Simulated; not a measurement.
# ScCuO2: structure types compared

2 trial structures of ScCuO2 are relaxed, then compared.

Computed with an electronic-structure code (DFT PBE, scalar-relativistic, plane waves, PAW, unless a step's input says otherwise).

## Step 1: The structure to begin with

The structure is trigonal, space group R-3m (No. 166). The conventional cell has a = 3.215 Å, b = 3.215 Å, c = 17.089 Å, α = 90.00°, β = 90.00°, γ = 120.00°. Sc (site symmetry -3m) has 6 O at 2.13 Å in its first shell of neighbours. Cu (site symmetry -3m) has 2 O at 1.80 Å in its first shell of neighbours. O (site symmetry 3m) is surrounded by 1 Cu at 1.80 Å and 3 Sc at 2.13 Å.

Coordinates:

```cif
data_structure
_symmetry_space_group_name_H-M 'P 1'
_symmetry_Int_Tables_number 1
_cell_length_a 5.9912
_cell_length_b 5.9912
_cell_length_c 5.9912
_cell_angle_alpha 31.132
_cell_angle_beta 31.132
_cell_angle_gamma 31.132
_cell_volume 51.01
loop_
_atom_site_label
_atom_site_type_symbol
_atom_site_fract_x
_atom_site_fract_y
_atom_site_fract_z
_atom_site_occupancy
Sc1 Sc 0.50000 0.50000 0.50000 1
Cu1 Cu 0.00000 0.00000 0.00000 1
O1 O 0.10520 0.10520 0.10520 1
O2 O 0.89480 0.89480 0.89480 1
```

This is candidate A: structure reported for this formula (R-3m, No. 166).

## Step 2: A first look at the start (candidate A)

input.yaml

```yaml
crystal:
  lattice:
    - [1.6077489855, 0.9282343096, 5.69633]
    - [-1.6077489855, 0.9282343096, 5.69633]
    - [0.0, -1.8564686191, 5.69633]
  atoms:
    - { symbol: Sc, position: [0.5, 0.5, 0.5] }
    - { symbol: Cu, position: [0.0, 0.0, 0.0], spin: 1.0 }
    - { symbol: O, position: [0.1052, 0.1052, 0.1052] }
    - { symbol: O, position: [0.8948, 0.8948, 0.8948] }
basis:
  ecutwfc: 420
kpoints:
  mp_grid: { grid: [6, 6, 6] }
hamiltonian:
  xc: pbe
scf:
  occupations: { method: gaussian, width: 0.1 }
  lower_state_search: "off"
output:
  forces: true
  stress: true
  eigenvalues: true
  populations: true
magnetization:
  spin_polarized: true
```

Launch:

```
dft run input.yaml --threads 1 --pin off --max-ram 2560MiB --backend cpu --events-out ev --progress --plain --runs-dir out
```

Output, shortened:

```text
[...]
SCF converged after 16 iterations
Magnetization: 0.0000 μB (21.0000 up, 21.0000 down)
Absolute magnetization: 0.0000 μB (∫|ρ↑−ρ↓|, with the PAW one-centre terms)
Spin contamination: 0.0000 ħ² per cell (⟨S²⟩ above its minimum at these occupations)
Per-site moments (μB) at R_I (Å): [(-4.76974572445666e-7, 0.8798754304787753), (8.622529489861044e-7, 0.7415767210499997), (9.684299849106524e-7, 0.74157672105), (9.684299850112466e-7, 0.7415767210499997)]
Free energy (F): -9900.347195 eV
[...]
E sigma→0 (E₀):  -9900.347195 eV
Fermi energy:    10.622425 eV
[...]
--- Forces (eV/Å), atoms counted from 1 ---
  atom   1  Sc    -0.00000000     0.00000000    -0.00000000
  atom   2  Cu    -0.00000000     0.00000000    -0.00000000
  atom   3  O      0.00000000     0.00000000     0.90585162
  atom   4  O      0.00000000    -0.00000000    -0.90585162
[...]
--- Stress (GPa, compression-positive) ---
        1.300887       0.000000       0.000000
        0.000000       1.300887       0.000000
        0.000000       0.000000       5.936201
  P = ⅓ Tr σ = 2.8460 GPa (28.460 kbar)
--- Band table (eV; the first three rows and the last of 64) ---
[... band rows left out ...]
[...]
--- Löwdin populations: 4 sites ---
  site symbol       q [e]    m [muB]
     0     Sc      9.8591    -0.0000
     1     Cu     18.3935    -0.0000
     2      O      6.8040     0.0000
     3      O      6.8040     0.0000
  spilling = 0.003320 (of n_electrons = 42.000000)
```

Run time: 7.5 s. Hardware: 1 thread of Arm Neoverse V2, shared host; peak memory 0.37 GiB.

Site by site:

```csv
atom,Löwdin electrons
Sc1,9.86
Cu2,18.39
O3,6.80
O4,6.80
```

Read-out: pressure 2.8 GPa, largest force 0.91 eV/Å, gap on this mesh 2.10 eV. With stress or forces this large, a rough relaxation on a coarse mesh goes ahead of the careful one.

## Step 3: Rough relaxation on the coarse mesh (candidate A)

input.yaml, as its differences from that of step 2:

```diff
@@ -7,3 +7,3 @@
     - { symbol: Sc, position: [0.5, 0.5, 0.5] }
-    - { symbol: Cu, position: [0.0, 0.0, 0.0], spin: 1.0 }
+    - { symbol: Cu, position: [0.0, 0.0, 0.0] }
     - { symbol: O, position: [0.1052, 0.1052, 0.1052] }
@@ -23,4 +23,6 @@
   eigenvalues: true
-  populations: true
-magnetization:
-  spin_polarized: true
+relax:
+  adjacent_minimum: "off"
+  f_tol: 0.04
+  max_steps: 70
+  cell: { stress_tol: 0.4 }
```

Launch:

```
dft run input.yaml --threads 1 --pin off --max-ram 2560MiB --backend cpu --events-out ev --progress --plain --runs-dir out
```

Output:

```text
Warning: RAYON_NUM_THREADS=1 ignored (pool sized by the plan → 1); use --threads N
basis.fft_grid_basis auto: the FFT boxes are laid along the combinations [[1, 0, -1], [0, 1, -1], [0, 0, 1]] of the cell's own vectors, 3.215, 3.215 and 5.991 Å long. The dense box has 24×24×45 points. Along the cell's own vectors, as sized, it would have 45×45×45, 3.52 times as many. Of the 12 symmetry operations that the crystal satisfies within crystal.symmetry.tolerance (time reversal apart; of a slab, those that keep its plane) the dense box along the cell's own vectors carries 12, and the one as laid loses 8 of those. basis.fft_grid_basis: typed keeps the cell's own vectors: state it where this run's energies or levels are differenced outside the engine with another run's, or held beside a run that keeps those vectors.
Engine: dft, aarch64-unknown-linux-gnu
Pseudopotentials: kind: paw
Pseudopotential: Sc, paw, valence charge 11, recommended cutoff 420 eV (normal), Sc.paw
Pseudopotential: Cu, paw, valence charge 19, recommended cutoff 420 eV (normal), Cu.paw
Pseudopotential: O, paw, valence charge 6, recommended cutoff 420 eV (normal), O.paw
Functional definition: PBE
  parameter kappa = 0.804
  parameter beta = 0.06672455060314922
  exchange = pbe_x(kappa = kappa, mu = beta*pi^2/3)
  correlation = pbe_c(beta = beta)
Crystal: 4 atoms, lattice volume = 51.006 Å³
Basis set: ecut = 420 eV, 1003 PW (Γ), FFT grids on a1−a3, a2−a3, a3, exchange–correlation on 48×48×90 points (8 copies of the dense FFT grid, shifted against one another)
Bands: 26, of which v1, the nominal top of the filled ones, is band 21 counted from 1 (20 counted from 0)
Symmetry: 12 space group operations
Space group: R-3m (ITA 166), of the structure as read, at distance tolerance 3.7e-5 Å
k-points: 32 of 216
Non-local potential: Sc, projectors of the file, l = 0: 3, l = 1: 2, l = 2: 3, l = 3: 1
Non-local potential: Cu, projectors of the file, l = 0: 3, l = 1: 2, l = 2: 3, l = 3: 1
Non-local potential: O, projectors of the file, l = 0: 2, l = 1: 2, l = 2: 1
PAW form: soft (Blöchl's): semilocal exchange-correlation on the pseudo side does not see the compensation charge
PAW one-centre angular grid: Sc, 590 points (default); XC on 64 Gauss nodes
PAW one-centre angular grid: Cu, 590 points (default); XC on 64 Gauss nodes
PAW one-centre angular grid: O, 110 points (default); XC on 64 Gauss nodes
Initial density: superposition of atomic densities (neutral atoms: chi_scale 0, normalization atom), corrected by the library's trained network
Initial wavefunctions: pseudopotential atomic-orbital guess
Functional: x = pbe(κ = 0.804, μ = 0.2195149727645171), c = pbe(β = 0.06672455060314922)
SCF iter   1: F=—  HF=-9900.346208 eV  |F-HF|=—  |Δ(HF+E_count)|=         —  Δρ=1.00e-3  dr2=2.22e-4  ethr=1.77e-3  ⟨swp⟩=4.6  Hψ=2947  notcnv=0
preconditioner: auto → none  [insulator: Δε(μ)=2.099 eV  Ē_g=13.389 eV  σ=0.100 eV  W_gap=1.00  n_scr=16 (ndim 8)  ℏωp=29.4 eV  f_vac=0.015  D(μ)=0.00/eV (n_scr^D=0)  ε∞_Penn≈5.8]
SCF iter   2: F=—  HF=-9900.347041 eV  |F-HF|=—  |Δ(HF+E_count)|=   8.34e-4  Δρ=6.31e-4  dr2=1.27e-4  ethr=5.28e-7  ⟨swp⟩=3.6  Hψ=2146  notcnv=0
SCF iter   3: F=—  HF=-9900.347123 eV  |F-HF|=—  |Δ(HF+E_count)|=   8.15e-5  Δρ=5.62e-4  dr2=7.35e-5  ethr=3.02e-7  ⟨swp⟩=2.0  Hψ=1156  notcnv=0
SCF iter   4: F=—  HF=-9900.347171 eV  |F-HF|=—  |Δ(HF+E_count)|=   4.78e-5  Δρ=2.69e-4  dr2=2.26e-5  ethr=1.75e-7  ⟨swp⟩=2.2  Hψ=1176  notcnv=0
SCF iter   5: F=—  HF=-9900.347191 eV  |F-HF|=—  |Δ(HF+E_count)|=   2.05e-5  Δρ=6.60e-5  dr2=5.85e-7  ethr=5.37e-8  ⟨swp⟩=2.0  Hψ=1154  notcnv=0
SCF iter   6: F=-9900.347195 eV  HF=-9900.347195 eV  |F-HF|=4.74e-7  |Δ(HF+E_count)|=   3.46e-6  Δρ=2.52e-5  dr2=9.40e-8  ethr=2.38e-10  ⟨swp⟩=5.8  Hψ=3521  notcnv=0
SCF 1 converged in 6 iterations: F = -9900.347195 eV  dr2 = 9.40e-8
relax step   1: F+E_penalty+E_count = -9900.34719511 eV  Δ(F+E_penalty+E_count) = +0.000e0 eV  max|allowed force component| = 9.058e-1 eV/Å  Δτ_max = 0.0000 Å  P = +2.846 GPa  Ω = 51.006 Å³  (6 SCF iters, dr2 threshold 1.00e-7 eV, accepted)
Crystal: 4 atoms, lattice volume = 51.865 Å³
Basis set: ecut = 420 eV, 1039 PW (Γ), FFT grids on a1−a3, a2−a3, a3, exchange–correlation on 48×48×90 points (8 copies of the dense FFT grid, shifted against one another)
Initial density: handed on by an earlier stage of this run
Initial wavefunctions: those handed on with the density
iter 1 solved again at ethr=1.91e-5 eV; its pass at ethr=3.10e-3 eV (dr2=8.00e-3 eV) is discarded
SCF iter   1: F=—  HF=-9900.370852 eV  |F-HF|=—  |Δ(HF+E_count)|=         —  Δρ=5.21e-3  dr2=8.29e-3  ethr=1.91e-5  ⟨swp⟩=1.1  Hψ=4112  notcnv=0
preconditioner: auto → none  [insulator: Δε(μ)=2.304 eV  Ē_g=13.374 eV  σ=0.100 eV  W_gap=1.00  n_scr=16 (ndim 8)  ℏωp=29.2 eV  f_vac=0.019  D(μ)=0.00/eV (n_scr^D=0)  ε∞_Penn≈5.8]
SCF iter   2: F=—  HF=-9900.374066 eV  |F-HF|=—  |Δ(HF+E_count)|=   3.21e-3  Δρ=7.74e-3  dr2=2.20e-2  ethr=1.91e-5  ⟨swp⟩=2.0  Hψ=1597  notcnv=0  recentre
SCF iter   3: F=—  HF=-9900.369894 eV  |F-HF|=—  |Δ(HF+E_count)|=   4.17e-3  Δρ=2.28e-3  dr2=9.42e-4  ethr=1.91e-5  ⟨swp⟩=2.0  Hψ=1632  notcnv=0
SCF iter   4: F=—  HF=-9900.370002 eV  |F-HF|=—  |Δ(HF+E_count)|=   1.08e-4  Δρ=5.65e-4  dr2=5.26e-5  ethr=2.24e-6  ⟨swp⟩=2.1  Hψ=994  notcnv=0
SCF iter   5: F=—  HF=-9900.369972 eV  |F-HF|=—  |Δ(HF+E_count)|=   3.00e-5  Δρ=2.13e-4  dr2=1.19e-5  ethr=1.25e-7  ⟨swp⟩=2.0  Hψ=1216  notcnv=0
SCF iter   6: F=—  HF=-9900.369973 eV  |F-HF|=—  |Δ(HF+E_count)|=   7.52e-7  Δρ=8.92e-5  dr2=3.12e-6  ethr=2.83e-8  ⟨swp⟩=2.0  Hψ=1134  notcnv=0
SCF iter   7: F=-9900.369973 eV  HF=-9900.369973 eV  |F-HF|=1.85e-8  |Δ(HF+E_count)|=   1.09e-7  Δρ=8.96e-6  dr2=2.83e-8  ethr=9.52e-10  ⟨swp⟩=6.0  Hψ=3586  notcnv=0
SCF 2 converged in 7 iterations: F = -9900.369973 eV  dr2 = 2.83e-8
relax step   2: F+E_penalty+E_count = -9900.36997288 eV  Δ(F+E_penalty+E_count) = -2.278e-2 eV  max|allowed force component| = 2.990e-1 eV/Å  Δτ_max = 0.0337 Å  P = +1.246 GPa  Ω = 51.865 Å³  energy of the carried Pulay correction = -2.602e-3 eV  (7 SCF iters, dr2 threshold 4.00e-7 eV, accepted)
Crystal: 4 atoms, lattice volume = 52.000 Å³
iter 1 solved again at ethr=3.53e-6 eV; its pass at ethr=3.10e-3 eV (dr2=1.48e-3 eV) is discarded
SCF iter   1: F=—  HF=-9900.380073 eV  |F-HF|=—  |Δ(HF+E_count)|=         —  Δρ=2.12e-3  dr2=1.43e-3  ethr=3.53e-6  ⟨swp⟩=1.3  Hψ=4178  notcnv=0
preconditioner: auto → none  [insulator: Δε(μ)=2.257 eV  Ē_g=13.328 eV  σ=0.100 eV  W_gap=1.00  n_scr=16 (ndim 8)  ℏωp=29.1 eV  f_vac=0.018  D(μ)=0.00/eV (n_scr^D=0)  ε∞_Penn≈5.8]
SCF iter   2: F=—  HF=-9900.380408 eV  |F-HF|=—  |Δ(HF+E_count)|=   3.34e-4  Δρ=2.63e-3  dr2=2.62e-3  ethr=3.41e-6  ⟨swp⟩=2.0  Hψ=1472  notcnv=0
SCF iter   3: F=—  HF=-9900.379853 eV  |F-HF|=—  |Δ(HF+E_count)|=   5.55e-4  Δρ=4.26e-4  dr2=5.00e-5  ethr=3.41e-6  ⟨swp⟩=2.0  Hψ=1184  notcnv=0
SCF iter   4: F=—  HF=-9900.379819 eV  |F-HF|=—  |Δ(HF+E_count)|=   3.35e-5  Δρ=2.40e-4  dr2=1.86e-5  ethr=1.19e-7  ⟨swp⟩=2.0  Hψ=1247  notcnv=0
SCF iter   5: F=-9900.379819 eV  HF=-9900.379819 eV  |F-HF|=1.39e-7  |Δ(HF+E_count)|=   3.03e-8  Δρ=3.71e-5  dr2=3.67e-7  ethr=9.52e-10  ⟨swp⟩=3.1  Hψ=3401  notcnv=0
SCF 3 converged in 5 iterations: F = -9900.379819 eV  dr2 = 3.67e-7
relax step   3: F+E_penalty+E_count = -9900.37981947 eV  Δ(F+E_penalty+E_count) = -9.847e-3 eV  max|allowed force component| = 1.266e-1 eV/Å  Δτ_max = 0.0001 Å  P = +0.348 GPa  Ω = 52.000 Å³  energy of the carried Pulay correction = -3.007e-3 eV  (5 SCF iters, dr2 threshold 4.00e-7 eV, accepted)
Crystal: 4 atoms, lattice volume = 52.026 Å³
iter 1 solved again at ethr=8.83e-7 eV; its pass at ethr=3.10e-3 eV (dr2=3.71e-4 eV) is discarded
SCF iter   1: F=—  HF=-9900.381524 eV  |F-HF|=—  |Δ(HF+E_count)|=         —  Δρ=1.08e-3  dr2=3.45e-4  ethr=8.83e-7  ⟨swp⟩=2.0  Hψ=4017  notcnv=0
preconditioner: auto → none  [insulator: Δε(μ)=2.252 eV  Ē_g=13.320 eV  σ=0.100 eV  W_gap=1.00  n_scr=16 (ndim 8)  ℏωp=29.1 eV  f_vac=0.018  D(μ)=0.00/eV (n_scr^D=0)  ε∞_Penn≈5.8]
SCF iter   2: F=—  HF=-9900.381546 eV  |F-HF|=—  |Δ(HF+E_count)|=   2.19e-5  Δρ=1.20e-3  dr2=5.44e-4  ethr=8.21e-7  ⟨swp⟩=2.0  Hψ=1472  notcnv=0
SCF iter   3: F=—  HF=-9900.381441 eV  |F-HF|=—  |Δ(HF+E_count)|=   1.05e-4  Δρ=5.29e-4  dr2=8.66e-5  ethr=8.21e-7  ⟨swp⟩=2.1  Hψ=1416  notcnv=0
SCF iter   4: F=—  HF=-9900.381432 eV  |F-HF|=—  |Δ(HF+E_count)|=   8.84e-6  Δρ=1.74e-4  dr2=1.22e-5  ethr=2.06e-7  ⟨swp⟩=2.0  Hψ=1108  notcnv=0
SCF iter   5: F=-9900.381430 eV  HF=-9900.381430 eV  |F-HF|=3.53e-9  |Δ(HF+E_count)|=   1.65e-6  Δρ=2.80e-5  dr2=2.30e-7  ethr=9.52e-10  ⟨swp⟩=3.0  Hψ=3325  notcnv=0
SCF 4 converged in 5 iterations: F = -9900.381430 eV  dr2 = 2.30e-7
relax step   4: F+E_penalty+E_count = -9900.38143024 eV  Δ(F+E_penalty+E_count) = -1.611e-3 eV  max|allowed force component| = 1.190e-2 eV/Å  Δτ_max = 0.0010 Å  P = +0.021 GPa  Ω = 52.026 Å³  energy of the carried Pulay correction = -3.087e-3 eV  (5 SCF iters, dr2 threshold 4.00e-7 eV, accepted)
Initial wavefunctions: pseudopotential atomic-orbital guess (no wavefunctions were taken with the density)
iter 1 solved again at ethr=9.36e-8 eV; its pass at ethr=3.10e-3 eV (dr2=3.93e-5 eV) is discarded
SCF iter   1: F=—  HF=-9900.384459 eV  |F-HF|=—  |Δ(HF+E_count)|=         —  Δρ=3.25e-4  dr2=2.93e-6  ethr=9.36e-8  ⟨swp⟩=3.0  Hψ=5317  notcnv=0
preconditioner: auto → none  [insulator: Δε(μ)=2.242 eV  Ē_g=13.321 eV  σ=0.100 eV  W_gap=1.00  n_scr=16 (ndim 8)  ℏωp=29.1 eV  f_vac=0.018  D(μ)=0.00/eV (n_scr^D=0)  ε∞_Penn≈5.8]
SCF iter   2: F=—  HF=-9900.384800 eV  |F-HF|=—  |Δ(HF+E_count)|=   3.41e-4  Δρ=1.62e-4  dr2=1.34e-6  ethr=6.97e-9  ⟨swp⟩=2.0  Hψ=1230  notcnv=0
SCF iter   3: F=—  HF=-9900.384910 eV  |F-HF|=—  |Δ(HF+E_count)|=   1.10e-4  Δρ=8.32e-5  dr2=1.13e-6  ethr=3.18e-9  ⟨swp⟩=2.0  Hψ=1245  notcnv=0
SCF iter   4: F=—  HF=-9900.384931 eV  |F-HF|=—  |Δ(HF+E_count)|=   2.03e-5  Δρ=3.60e-5  dr2=3.74e-7  ethr=2.70e-9  ⟨swp⟩=2.0  Hψ=1188  notcnv=0
SCF iter   5: F=—  HF=-9900.384931 eV  |F-HF|=—  |Δ(HF+E_count)|=   6.13e-7  Δρ=7.29e-6  dr2=4.15e-9  ethr=8.89e-10  ⟨swp⟩=2.0  Hψ=998  notcnv=0
SCF iter   6: F=-9900.384931 eV  HF=-9900.384931 eV  |F-HF|=1.47e-8  |Δ(HF+E_count)|=   2.03e-7  Δρ=2.39e-6  dr2=7.90e-10  ethr=6.10e-12  ⟨swp⟩=4.0  Hψ=2713  notcnv=0
SCF 5 converged in 6 iterations: F = -9900.384931 eV  dr2 = 7.90e-10
relax step   5: F+E_penalty+E_count = -9900.38493139 eV  Δ(F+E_penalty+E_count) = -3.501e-3 eV  max|allowed force component| = 1.233e-2 eV/Å  Δτ_max = 0.0000 Å  P = +0.136 GPa  Ω = 52.026 Å³  stress off target by 1.68e-1 GPa  SCF on the basis re-selected at this cell (its energy is not comparable with the rows above)  (6 SCF iters)
basis re-selected at this cell: Δ(F+E_penalty+E_count) = -3.501e-3 eV, ΔP = +0.115 GPa vs the last step (what re-selecting the basis moved, of the pressure what is left beyond the Pulay correction that the steps carried, after the strain that the cell walked since its last selection, with what the two solves' SCF thresholds leave and, on support functions, any second-order correction that the steps lacked; it is no measure of the basis error at this ecutwfc). This SCF's stress stands 1.68e-1 GPa from its target on what of the cell is left free (relax.cell.stress_tol is 4.00e-1 GPa) and its largest allowed force component is 1.23e-2 eV/Å (relax.f_tol is 4.00e-2 eV/Å): within both
SCF converged after 6 iterations
Free energy (F): -9900.384931 eV
Harris-Foulkes:  -9900.384931 eV  (|F-HF|=1.47e-8)
Internal energy: -9900.384931 eV  (E = F + TS)
E sigma→0 (E₀):  -9900.384931 eV
Fermi energy:    10.321872 eV
--- Per-component energies (eV) ---
  E_band       = -639.178230
  E_kinetic    = 913.025209
  E_local      = -6647.007487  (includes V_loc(G=0)·N_el)
  E_nonlocal   = 569.468826
  E_hartree    = 2801.305723
  E_xc         = -341.834369
  E_vxc        = -433.460429  (∫ρ·V_xc dr)
  E_paw        = -2936.980533  (= ΣΔE_a)
  E_vpaw       = -643.821351  (= ΣTr[D̂ρ^β])
  E_aug_tail   = 0.005213  (compensation charges beyond the density's cutoff)
  E_ewald      = -4258.367515
  E_smearing   = -0.000000  (= −TS)
  E_closure    = -0.000000  (closes the sum)
  Σ components = -9900.384931   (vs F -9900.384931, Δ=0.00e0)
--- Forces (eV/Å), atoms counted from 1 ---
  atom   1  Sc     0.00000000     0.00000000     0.00000000
  atom   2  Cu    -0.00000000     0.00000000     0.00000000
  atom   3  O      0.00000000     0.00000000     0.01233346
  atom   4  O      0.00000000    -0.00000000    -0.01233346
  max |Σ_I F_I| component: 9.25e-18 eV/Å
--- Stress (GPa, compression-positive) ---
        0.120468       0.000000       0.000000
        0.000000       0.120468       0.000000
        0.000000       0.000000       0.167601
  P = ⅓ Tr σ = 0.1362 GPa (1.362 kbar)
--- Band table (eV; the first three rows and the last of 32) ---
  k-point 0: bands = ["-101.9722", "-59.5529", "-59.2695", "-59.2695", "-39.6179", "-18.3911", "-18.0507", "-18.0507", "-9.3667", "-8.1314", "2.7411", "4.8482", "4.8482", "6.1226", "6.4607", "7.1238", "7.1238", "7.9505", "7.9505", "8.3151", "8.3151", "11.6795", "12.5598", "12.5598", "13.4136", "15.5950"]
  k-point 1: bands = ["-101.9722", "-59.5529", "-59.2704", "-59.2698", "-39.6040", "-18.3546", "-18.2001", "-18.0753", "-9.1257", "-8.2426", "3.0403", "4.5180", "4.9997", "5.9327", "6.4271", "6.8032", "7.2031", "7.9271", "8.0568", "8.3793", "8.4034", "12.0296", "12.5101", "12.8975", "13.3764", "14.9152"]
  k-point 2: bands = ["-101.9721", "-59.5527", "-59.2722", "-59.2702", "-39.5761", "-18.4894", "-18.2717", "-18.1241", "-8.7070", "-8.4059", "3.6574", "4.2282", "5.0579", "5.3340", "6.1912", "6.2349", "7.5014", "8.2620", "8.3396", "8.5833", "8.5882", "12.0733", "12.8983", "13.2031", "13.4339", "14.8486"]
  k-point 31: bands = ["-101.9722", "-59.5530", "-59.2695", "-59.2695", "-39.6179", "-18.3932", "-18.0507", "-18.0507", "-9.1976", "-8.3489", "3.9896", "4.3918", "5.0778", "5.0778", "6.3962", "6.3962", "6.5413", "7.9550", "7.9550", "8.9499", "8.9499", "12.5314", "12.5314", "13.0022", "13.1447", "15.0944"]
--- Relaxed structure (4 steps of the walk, 4 accepted, 1 SCFs on fresh bases) ---
  F+E_penalty+E_count = -9900.38493139 eV   max|allowed force component| = 1.233e-2 eV/Å   (the final SCF, on the basis selected at the relaxed cell)
  cell:  # Å, volume = 52.0261 Å³
    - [1.621161063168866, 0.9359777762370048, 5.714504978703307]
    - [-1.621161063168866, 0.9359777762370048, 5.714504978703307]
    - [-1.1481277387240543e-33, -1.8719555524238491, 5.714504978711523]
  atoms:
    - { symbol: Sc, position: [0.4999999999999999, 0.4999999999999999, 0.49999999999999994] }
    - { symbol: Cu, position: [9.516672774131038e-20, 9.516672774131014e-20, 9.516672774557313e-20] }
    - { symbol: O, position: [0.1072265041330854, 0.1072265041330854, 0.10722650413308542] }
    - { symbol: O, position: [0.8927734958669146, 0.8927734958669146, 0.8927734958669147] }
```

Wall time 11 s (1 thread of Arm Neoverse V2, shared host); peak memory 0.36 GiB.

Relaxation path:

```csv
step,E - E(step 1) (eV/cell),largest force component (eV/Å),pressure (GPa),volume (Å³)
1,0.0000,0.9058,2.85,51.01
2,-0.0228,0.2990,1.25,51.86
3,-0.0326,0.1266,0.35,52.00
4,-0.0342,0.0119,0.02,52.03
5,-0.0377,0.0123,0.14,52.03
```

Step 1 is the start. Step 5 repeats the geometry before it on a plane-wave basis chosen anew for that cell, so its energy need not be comparable with the rows above.

Lengths and angles in the start's conventional setting:

|  | before | after | change |
| --- | --- | --- | --- |
| a (Å) | 3.215 | 3.242 | +0.8 % |
| b (Å) | 3.215 | 3.242 | +0.8 % |
| c (Å) | 17.089 | 17.144 | +0.3 % |
| volume (Å³/atom) | 12.75 | 13.01 | +2.0 % |
| shortest distance (Å) | 1.798 | 1.838 | +2.3 % |
| space group (0.01 Å) | R-3m | R-3m | same |

The run keeps the 12 symmetry operations of the start, so it could not have lowered the symmetry.

(Part 1 of 4 ends here.)
